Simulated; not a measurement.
**SnH+ (singlet): one geometry, many settings at distance Sn1–H2 = 1.443 Å**

Aim: run SnH+ (singlet) at one geometry under a spread of methods and options, and see what each costs and gives.

Computed with an electronic-structure code, Gaussian basis. Level: the settings change from run to run.

17 further runs of the same task are left out: 15 that didn't finish, 2 set aside as unsound or not needed.

## 1. The system

The geometry derives from a PBE0/def2-TZVP stationary point (not a proven minimum). One bond is set to the value named and the two fragments are kept rigid. No spin-orbit coupling is included. Elements past krypton take def2 core potentials.

2 atoms, charge 1, spin multiplicity 1.

Atoms are counted from 1 here; the program's logs count them from 0.

Bond lengths: Sn1–H2 1.443 Å.

## 2. BCCD on RHF/def2-SVP

File in.yaml:

```yaml
crystal:
  periodic: [false, false, false]
  atoms:
    - {symbol: Sn, position_ang: [0.000000, 0.000000, 0.000000]}
    - {symbol: H, position_ang: [0.000000, 0.000000, 1.443000]}
basis:
  gaussian: {orbitals: def2-SVP}
total_charge: 1
magnetization: {spin_polarized: false}
correlation: {method: bccd, electrons: all}
```

Run with:

```
dft run in.yaml --threads 1 --pin off --events-out ev --progress --plain --max-ram 2393MiB
```

The log of the run:

```text
Functional definition: HF
  name "HF"
  cite "Fock, Z. Phys. 61, 126 (1930) doi:10.1007/BF01340294"
  parent pbe
  exchange = exact_x
  correlation = 0
393 factors; integrals over basis functions are off by at most 5.8e-4 eV
mean field evaluation 1: about -5812.4689 eV, gradient 8.2e0 eV
mean field evaluation 2: about -5812.4730 eV, gradient 8.2e0 eV
mean field evaluation 4: about -5812.7408 eV, gradient 3.8e-1 eV
mean field evaluation 8: about -5812.7415 eV, gradient 1.2e-4 eV
mean field evaluation 16: about -5812.7415 eV, gradient 9.7e-7 eV
mean field -5812.74150847 eV, -213.6143104184 hartree, gradient 9.7e-7 eV, S^2 0.000000; 0 other end points of the search recorded, 0 dependent functions left out
reference -5812.74150847 eV, -213.6143104184 hartree; 11, 11 occupied and 20, 20 virtual orbitals, 393 factors
second order -2.39565373 eV of doubles, -0.00000000 eV of singles
cycle   1  -2.72293776 eV  change   -3.3e-1 eV  update   5.8e-2
cycle   2  -2.88900825 eV  change   -1.7e-1 eV  update   2.3e-2
cycle   3  -2.90171580 eV  change   -1.3e-2 eV  update   6.7e-3
cycle   4  -2.90083039 eV  change    8.9e-4 eV  update   2.0e-3
cycle   5  -2.90103204 eV  change   -2.0e-4 eV  update   4.6e-4
cycle   6  -2.90084662 eV  change    1.9e-4 eV  update   1.2e-4
cycle   7  -2.90091169 eV  change   -6.5e-5 eV  update   2.5e-5
cycle   8  -2.90092300 eV  change   -1.1e-5 eV  update   4.9e-6
Total energy: -5815.64243147 eV, -213.7209173725 hartree
```

Run time: 0.51 s. Hardware: 1 thread of Arm Neoverse V1, shared host.

From the report: correlation -2.9009 eV; largest double amplitude 0.08.

## 3. BCCD(T) on RHF/def2-mTZVP

Edit in.yaml of step 2 so:

```diff
@@ -6,5 +6,7 @@
 basis:
-  gaussian: {orbitals: def2-SVP}
+  gaussian: {orbitals: def2-mTZVP}
 total_charge: 1
 magnetization: {spin_polarized: false}
-correlation: {method: bccd, electrons: all}
+correlation: {method: bccd_t, electrons: outside_noble_gas}
+accuracy: high
+output: {forces: true}
```

The command is unchanged.

The log of the run (excerpt; [...] marks lines left out):

```text
Functional definition: HF
  name "HF"
  cite "Fock, Z. Phys. 61, 126 (1930) doi:10.1007/BF01340294"
  parent pbe
[...]
776 factors; integrals over basis functions are off by at most 3.4e-9 eV
[...]
mean field -5812.77912361 eV, -213.6156927496 hartree, gradient 1.2e-8 eV, S^2 0.000000; 0 other end points of the search recorded, 0 dependent functions left out
9 core orbitals not correlated: weight in the atoms' cores, before any rotation towards them, 0.996 or more for the frozen orbitals, at most 0.003 for the correlated occupied ones
reference -5812.77912361 eV, -213.6156927496 hartree; 2, 2 occupied and 28, 28 virtual orbitals, 776 factors
second order -1.15514507 eV of doubles, -0.00000000 eV of singles
cycle   1  -1.44759267 eV  change   -2.9e-1 eV  update   5.4e-2
[...]
cycle  18  -1.60424725 eV  change   3.2e-11 eV  update  1.1e-10
perturbative correction -0.02048881 eV, -0.0007529500 hartree
[...]
Total energy: -5814.40385968 eV, -213.6754006988 hartree
Atom 0 at     0.000000     0.000000     0.000000 Å, force    -0.000000    -0.000000    -8.080378 eV/Å
Atom 1 at     0.000000     0.000000     1.443000 Å, force     0.000000     0.000000     8.080378 eV/Å
Dipole moment:     0.000000     0.000000     0.173956 e Å
```

Run time: 1.9 s. Hardware: 1 thread of Arm Neoverse V1, shared host.

From the report: correlation -1.6247 eV; largest double amplitude 0.08.

## 4. BCCD on UHF/def2-TZVPP

File in.yaml:

```yaml
crystal:
  periodic: [false, false, false]
  atoms:
    - {symbol: Sn, position_ang: [0.000000, 0.000000, 0.000000]}
    - {symbol: H, position_ang: [0.000000, 0.000000, 1.443000]}
basis:
  gaussian: {orbitals: def2-TZVPP, fitting: {mean_field: def2-universal-jkfit}}
total_charge: 1
magnetization: {spin_polarized: true, initial_magnetization: 0}
correlation: {method: bccd, electrons: outside_noble_gas}
```

The command is unchanged.

The log of the run (excerpt; [...] marks lines left out):

```text
Functional definition: HF
  name "HF"
  cite "Fock, Z. Phys. 61, 126 (1930) doi:10.1007/BF01340294"
  parent pbe
[...]
236 factors; integrals over basis functions are off by at most 9.3e-1 eV
[...]
mean field -5812.93439968 eV, -213.6213990396 hartree, gradient 1.9e-6 eV, S^2 0.000000; 3 other end points of the search recorded, 0 dependent functions left out
determinant -5812.93439968 eV, -213.6213990396 hartree, with singles and doubles -5815.01474806 eV, -213.6978504327 hartree
determinant -5810.62240716 eV, -213.5364348820 hartree, with singles and doubles -5812.37860765 eV, -213.6009740593 hartree
9 core orbitals not correlated: weight in the atoms' cores, before any rotation towards them, 0.995 or more for the frozen orbitals, at most 0.003 for the correlated occupied ones
reference -5812.93439968 eV, -213.6213990396 hartree; 2, 2 occupied and 53, 53 virtual orbitals, 236 factors
second order -1.55673261 eV of doubles, -0.00000000 eV of singles
cycle   1  -2.01538613 eV  change   -1.4e-1 eV  update   1.6e-2
[...]
cycle   9  -2.01945235 eV  change    1.1e-6 eV  update   7.6e-7
Total energy: -5814.95385203 eV, -213.6956125448 hartree
```

Wall time 1.3 s (1 thread of Arm Neoverse V1, shared host).

From the report: ⟨S²⟩ of the determinant 0.000 (pure singlet: 0.00); correlation -2.0195 eV; largest double amplitude 0.08.

## 5. BCCD/def2-TZVPP

File in.yaml:

```yaml
crystal:
  periodic: [false, false, false]
  atoms:
    - {symbol: Sn, position_ang: [0.000000, 0.000000, 0.000000]}
    - {symbol: H, position_ang: [0.000000, 0.000000, 1.443000]}
basis:
  gaussian: {orbitals: def2-TZVPP}
total_charge: 1
magnetization: {spin_polarized: false}
hamiltonian: {xc: {name: r2SCAN}}
correlation: {method: bccd, electrons: valence}
scf: {omitted_lower_state_checks: [cluster_reference]}
```

Same command.

The log of the run (excerpt; [...] marks lines left out):

```text
Functional definition: r2SCAN
  name "r2SCAN"
  cite "Furness, Kaplan, Ning, Perdew & Sun, J. Phys. Chem. Lett. 11, 8208 (2020) doi:10.1021/acs.jpclett.0c02405"
  cite "Furness, Kaplan, Ning, Perdew & Sun, J. Phys. Chem. Lett. 11, 9248 (2020) doi:10.1021/acs.jpclett.0c03077"
  parent r2scan
[...]
558 factors; integrals over basis functions are off by at most 1.0e-3 eV
[...]
mean field -5840.23860435 eV, -214.6248100541 hartree, gradient 7.2e-6 eV, S^2 0.000000; 0 other end points of the search recorded, 0 dependent functions left out
4 core orbitals not correlated: weight in the atoms' cores, before any rotation towards them, 1.000 or more for the frozen orbitals, at most 0.000 for the correlated occupied ones
reference -5812.64866160 eV, -213.6108983592 hartree; 7, 7 occupied and 53, 53 virtual orbitals, 558 factors
second order -7.96324483 eV of doubles, -0.20927088 eV of singles
cycle   1  -7.76230800 eV  change    4.1e-1 eV  update   5.7e-2
[...]
cycle   8  -7.95522758 eV  change   -9.0e-6 eV  update   1.1e-5
Total energy: -5820.60388918 eV, -213.9032475803 hartree
Checks for a lower state left out: cluster_reference
```

Wall time 2.9 s (1 thread of Arm Neoverse V1, shared host).

From the report: correlation -7.9552 eV; largest double amplitude 0.06.

## 6. MP2 on RHF/def2-TZVPP

Edit in.yaml of step 5 so:

```diff
@@ -9,4 +9,3 @@
 magnetization: {spin_polarized: false}
-hamiltonian: {xc: {name: r2SCAN}}
-correlation: {method: bccd, electrons: valence}
-scf: {omitted_lower_state_checks: [cluster_reference]}
+correlation: {method: mp2, electrons: all}
+scf: {lower_state_search: off}
```

The command is unchanged.

The log of the run:

```text
Functional definition: HF
  name "HF"
  cite "Fock, Z. Phys. 61, 126 (1930) doi:10.1007/BF01340294"
  parent pbe
  exchange = exact_x
  correlation = 0
these checks for a lower state are left out or cut short: stability, starts, cluster_reference, orbital_swaps, neighbouring_geometries, increment
558 factors; integrals over basis functions are off by at most 1.0e-3 eV
mean field evaluation 1: about -5812.5653 eV, gradient 1.2e1 eV
mean field evaluation 2: about -5812.5661 eV, gradient 1.2e1 eV
mean field evaluation 4: about -5812.9323 eV, gradient 8.7e-1 eV
mean field evaluation 8: about -5812.9358 eV, gradient 3.4e-4 eV
mean field -5812.93581918 eV, -213.6214512053 hartree, gradient 2.4e-6 eV, S^2 0.000000; 0 other end points of the search recorded, 0 dependent functions left out
reference -5812.93581918 eV, -213.6214512053 hartree; 11, 11 occupied and 53, 53 virtual orbitals, 558 factors
second order -9.46012712 eV of doubles, -0.00000000 eV of singles
Total energy: -5822.39594630 eV, -213.9691044646 hartree
Checks for a lower state left out: stability, starts, cluster_reference, orbital_swaps, neighbouring_geometries, increment
```

Run time: 0.6 s. Hardware: 1 thread of Arm Neoverse V1, shared host.

## 7. CCSD on UHF/def2-SVPD

File in.yaml:

```yaml
crystal:
  periodic: [false, false, false]
  atoms:
    - {symbol: Sn, position_ang: [0.000000, 0.000000, 0.000000]}
    - {symbol: H, position_ang: [0.000000, 0.000000, 1.443000]}
basis:
  gaussian: {orbitals: def2-SVPD, point_charges: [{charge: 0.50, position_ang: [2.921, 0.642, -0.486]}]}
total_charge: 1
magnetization: {spin_polarized: true, initial_magnetization: 0}
hamiltonian: {pseudopotentials: {relativity: none}}
correlation: {method: ccsd, electrons: valence}
accuracy: high
```

Same command.

The log of the run (excerpt; [...] marks lines left out):

```text
Functional definition: HF
  name "HF"
  cite "Fock, Z. Phys. 61, 126 (1930) doi:10.1007/BF01340294"
  parent pbe
[...]
885 factors; integrals over basis functions are off by at most 2.6e-9 eV
[...]
mean field -5810.39702944 eV, -213.5281524033 hartree, gradient 1.8e-8 eV, S^2 0.037474; 8 other end points of the search recorded, 0 dependent functions left out
determinant -5810.39702944 eV, -213.5281524033 hartree, with singles and doubles -5812.94567613 eV, -213.6218134418 hartree
determinant -5808.40316016 eV, -213.4548790588 hartree, with singles and doubles -5810.60654282 eV, -213.5358518782 hartree
determinant -5807.96712021 eV, -213.4388548862 hartree, with singles and doubles -5810.24141714 eV, -213.5224337569 hartree
determinant -5810.39635887 eV, -213.5281277605 hartree, with singles and doubles -5812.95267580 eV, -213.6220706748 hartree
determinant -5810.39702944 eV, -213.5281524033 hartree, with singles and doubles -5812.95289843 eV, -213.6220788562 hartree
determinant -5810.39635887 eV, -213.5281277605 hartree, with singles and doubles -5812.95338192 eV, -213.6220966242 hartree
4 core orbitals not correlated: weight in the atoms' cores, before any rotation towards them, 1.000 or more for the frozen orbitals, at most 0.000 for the correlated occupied ones
reference -5810.39635887 eV, -213.5281277605 hartree; 7, 7 occupied and 29, 29 virtual orbitals, 885 factors
second order -2.02331845 eV of doubles, -0.00000000 eV of singles
cycle   1  -2.55702326 eV  change   -2.1e-7 eV  update   3.3e-6
[...]
cycle  14  -2.55702366 eV  change  -5.7e-10 eV  update  6.5e-10
Total energy: -5812.95338254 eV, -213.6220966469 hartree
```

Run time: 6 s. Hardware: 1 thread of Arm Neoverse V1, shared host.

From the report: ⟨S²⟩ of the determinant 0.000 (pure singlet: 0.00); correlation -2.5570 eV; T1 0.006; largest double amplitude 0.09.

## 8. BCCD/def2-TZVP

File in.yaml:

```yaml
crystal:
  periodic: [false, false, false]
  atoms:
    - {symbol: Sn, position_ang: [0.000000, 0.000000, 0.000000]}
    - {symbol: H, position_ang: [0.000000, 0.000000, 1.443000]}
basis:
  gaussian: {orbitals: def2-TZVP}
total_charge: 1
magnetization: {spin_polarized: false}
hamiltonian: {xc: {name: PBE0}}
correlation: {method: bccd, electrons: all}
```

Launched as before.

The log of the run (excerpt; [...] marks lines left out):

```text
Functional definition: PBE0
  name "PBE0"
  cite "Adamo & Barone, J. Chem. Phys. 110, 6158 (1999) doi:10.1063/1.478522"
  cite "Perdew, Burke & Ernzerhof, Phys. Rev. Lett. 77, 3865 (1996) doi:10.1103/PhysRevLett.77.3865"
  parent pbe
[...]
532 factors; integrals over basis functions are off by at most 1.0e-3 eV
[...]
mean field -5838.33597457 eV, -214.5548896993 hartree, gradient 1.9e-6 eV, S^2 0.000000; 0 other end points of the search recorded, 0 dependent functions left out
reference -5812.72366717 eV, -213.6136547630 hartree; 11, 11 occupied and 45, 45 virtual orbitals, 532 factors
second order -9.60697090 eV of doubles, -0.16016913 eV of singles
cycle   1  -9.10613480 eV  change    6.6e-1 eV  update   6.6e-2
[...]
cycle   8  -9.38036661 eV  change   -1.6e-5 eV  update   1.1e-5
Total energy: -5822.10403379 eV, -213.9583768779 hartree
```

Run time: 1.8 s. Hardware: 1 thread of Arm Neoverse V1, shared host.

From the report: correlation -9.3804 eV; largest double amplitude 0.06.

## 9. BCCD(T)/def2-TZVPP

File in.yaml:

```yaml
crystal:
  periodic: [false, false, false]
  atoms:
    - {symbol: Sn, position_ang: [0.000000, 0.000000, 0.000000]}
    - {symbol: H, position_ang: [0.000000, 0.000000, 1.443000]}
basis:
  gaussian: {orbitals: def2-TZVPP, point_charges: [{charge: 0.50, position_ang: [3.984, -0.066, -0.417]}]}
total_charge: 1
magnetization: {spin_polarized: true, initial_magnetization: 0}
hamiltonian: {xc: {name: PBE0}}
correlation: {method: bccd_t, electrons: outside_noble_gas}
scf: {lower_state_search: light}
output: {forces: true}
```

Launched as before.

The log of the run (excerpt; [...] marks lines left out):

```text
Functional definition: PBE0
  name "PBE0"
  cite "Adamo & Barone, J. Chem. Phys. 110, 6158 (1999) doi:10.1063/1.478522"
  cite "Perdew, Burke & Ernzerhof, Phys. Rev. Lett. 77, 3865 (1996) doi:10.1103/PhysRevLett.77.3865"
  parent pbe
[...]
558 factors; integrals over basis functions are off by at most 1.0e-3 eV
[...]
mean field -5836.52886725 eV, -214.4884797301 hartree, gradient 7.6e-7 eV, S^2 0.000000; 4 other end points of the search recorded, 0 dependent functions left out
9 core orbitals not correlated: weight in the atoms' cores, before any rotation towards them, 0.995 or more for the frozen orbitals, at most 0.003 for the correlated occupied ones
reference -5810.91560042 eV, -213.5472095353 hartree; 2, 2 occupied and 53, 53 virtual orbitals, 558 factors
second order -1.60190146 eV of doubles, -0.09779138 eV of singles
cycle   1  -1.99376285 eV  change   -3.0e-1 eV  update   5.0e-2
[...]
cycle  12  -2.14045282 eV  change    1.4e-7 eV  update   3.1e-7
perturbative correction -0.02680859 eV, -0.0009851973 hartree
[...]
Total energy: -5813.08286182 eV, -213.6268549229 hartree
Atom 0 at     0.000000     0.000000     0.000000 Å, force    -0.329825     0.005464    -7.699205 eV/Å
Atom 1 at     0.000000     0.000000     1.443000 Å, force    -0.112431     0.001863     7.786218 eV/Å
Dipole moment:    -0.129133     0.002139     0.160008 e Å
```

Run time: 8.5 s. Hardware: 1 thread of Arm Neoverse V1, shared host; peak memory 0.33 GiB.

From the report: ⟨S²⟩ of the determinant 0.000 (pure singlet: 0.00); correlation -2.1673 eV; largest double amplitude 0.08.

## 10. CCSDT(Q) on RHF/def2-mTZVP

File in.yaml:

```yaml
crystal:
  periodic: [false, false, false]
  atoms:
    - {symbol: Sn, position_ang: [0.000000, 0.000000, 0.000000]}
    - {symbol: H, position_ang: [0.000000, 0.000000, 1.443000]}
basis:
  gaussian: {orbitals: def2-mTZVP}
total_charge: 1
magnetization: {spin_polarized: false}
correlation: {method: ccsdt_q, electrons: outside_noble_gas, diis_vectors: 2}
output: {forces: true}
```

Same command.

The log of the run (excerpt; [...] marks lines left out):

```text
Functional definition: HF
  name "HF"
  cite "Fock, Z. Phys. 61, 126 (1930) doi:10.1007/BF01340294"
  parent pbe
[...]
780 factors; integrals over basis functions are off by at most 8.0e-8 eV
[...]
mean field -5812.77912362 eV, -213.6156927497 hartree, gradient 8.6e-7 eV, S^2 0.000000; 0 other end points of the search recorded, 0 dependent functions left out
9 core orbitals not correlated: weight in the atoms' cores, before any rotation towards them, 0.996 or more for the frozen orbitals, at most 0.003 for the correlated occupied ones
reference -5812.77912362 eV, -213.6156927497 hartree; 2, 2 occupied and 28, 28 virtual orbitals, 780 factors
second order -1.15514506 eV of doubles, -0.00000000 eV of singles
cycle   1  -1.44481326 eV  change   -2.9e-1 eV  update   5.5e-2
[...]
cycle  13  -1.63097449 eV  change    1.9e-7 eV  update   3.9e-7
perturbative correction -0.00050882 eV, -0.0000186988 hartree
[...]
Total energy: -5814.41060693 eV, -213.6756486555 hartree
Atom 0 at     0.000000     0.000000     0.000000 Å, force     0.000000    -0.000000    -8.084671 eV/Å
Atom 1 at     0.000000     0.000000     1.443000 Å, force    -0.000000     0.000000     8.084671 eV/Å
Dipole moment:    -0.000000     0.000000     0.174039 e Å
```

It took 3.6 s on 1 thread of Arm Neoverse V1, shared host.

From the report: correlation -1.6315 eV; T1 0.010; largest double amplitude 0.08.

## 11. All runs side by side

Where basis and cores are those of an earlier FCI/def2-TZVPP run (-5814.9883 eV), and the state is the same kind, the miss against it is given.

```
                                                       level         correlated  functions  energy (eV)  from FCI (meV)    time
                                        BCCD on RHF/def2-SVP                all         31   -5815.6424                  0.51 s
                                   BCCD(T) on RHF/def2-mTZVP  outside noble gas         39   -5814.4039                   1.9 s
                                      BCCD on UHF/def2-TZVPP  outside noble gas         64   -5814.9539            34.4   1.3 s
                        BCCD/def2-TZVPP (on r2SCAN orbitals)            valence         64   -5820.6039                   2.9 s
                                       MP2 on RHF/def2-TZVPP                all         64   -5822.3959                   0.6 s
               CCSD on UHF/def2-SVPD (beside a point charge)            valence         40   -5812.9534                     6 s
                           BCCD/def2-TZVP (on PBE0 orbitals)                all         56   -5822.1040                   1.8 s
BCCD(T)/def2-TZVPP (beside a point charge, on PBE0 orbitals)  outside noble gas         64   -5813.0829                   8.5 s
                                  CCSDT(Q) on RHF/def2-mTZVP  outside noble gas         39   -5814.4106                   3.6 s
```

## 12. Summary of results

```
quantity                                                                value
    runs                                                                    9
quickest                                         BCCD on RHF/def2-SVP, 0.51 s
 slowest  BCCD(T)/def2-TZVPP (beside a point charge, on PBE0 orbitals), 8.5 s
```

What this shows: Total energies in different bases, with other cores or another treatment of relativity can't be set against each other. BCCD(T)/def2-TZVPP (beside a point charge, on PBE0 orbitals) took 17 times as long as BCCD on RHF/def2-SVP; the jobs differ in more than the method.
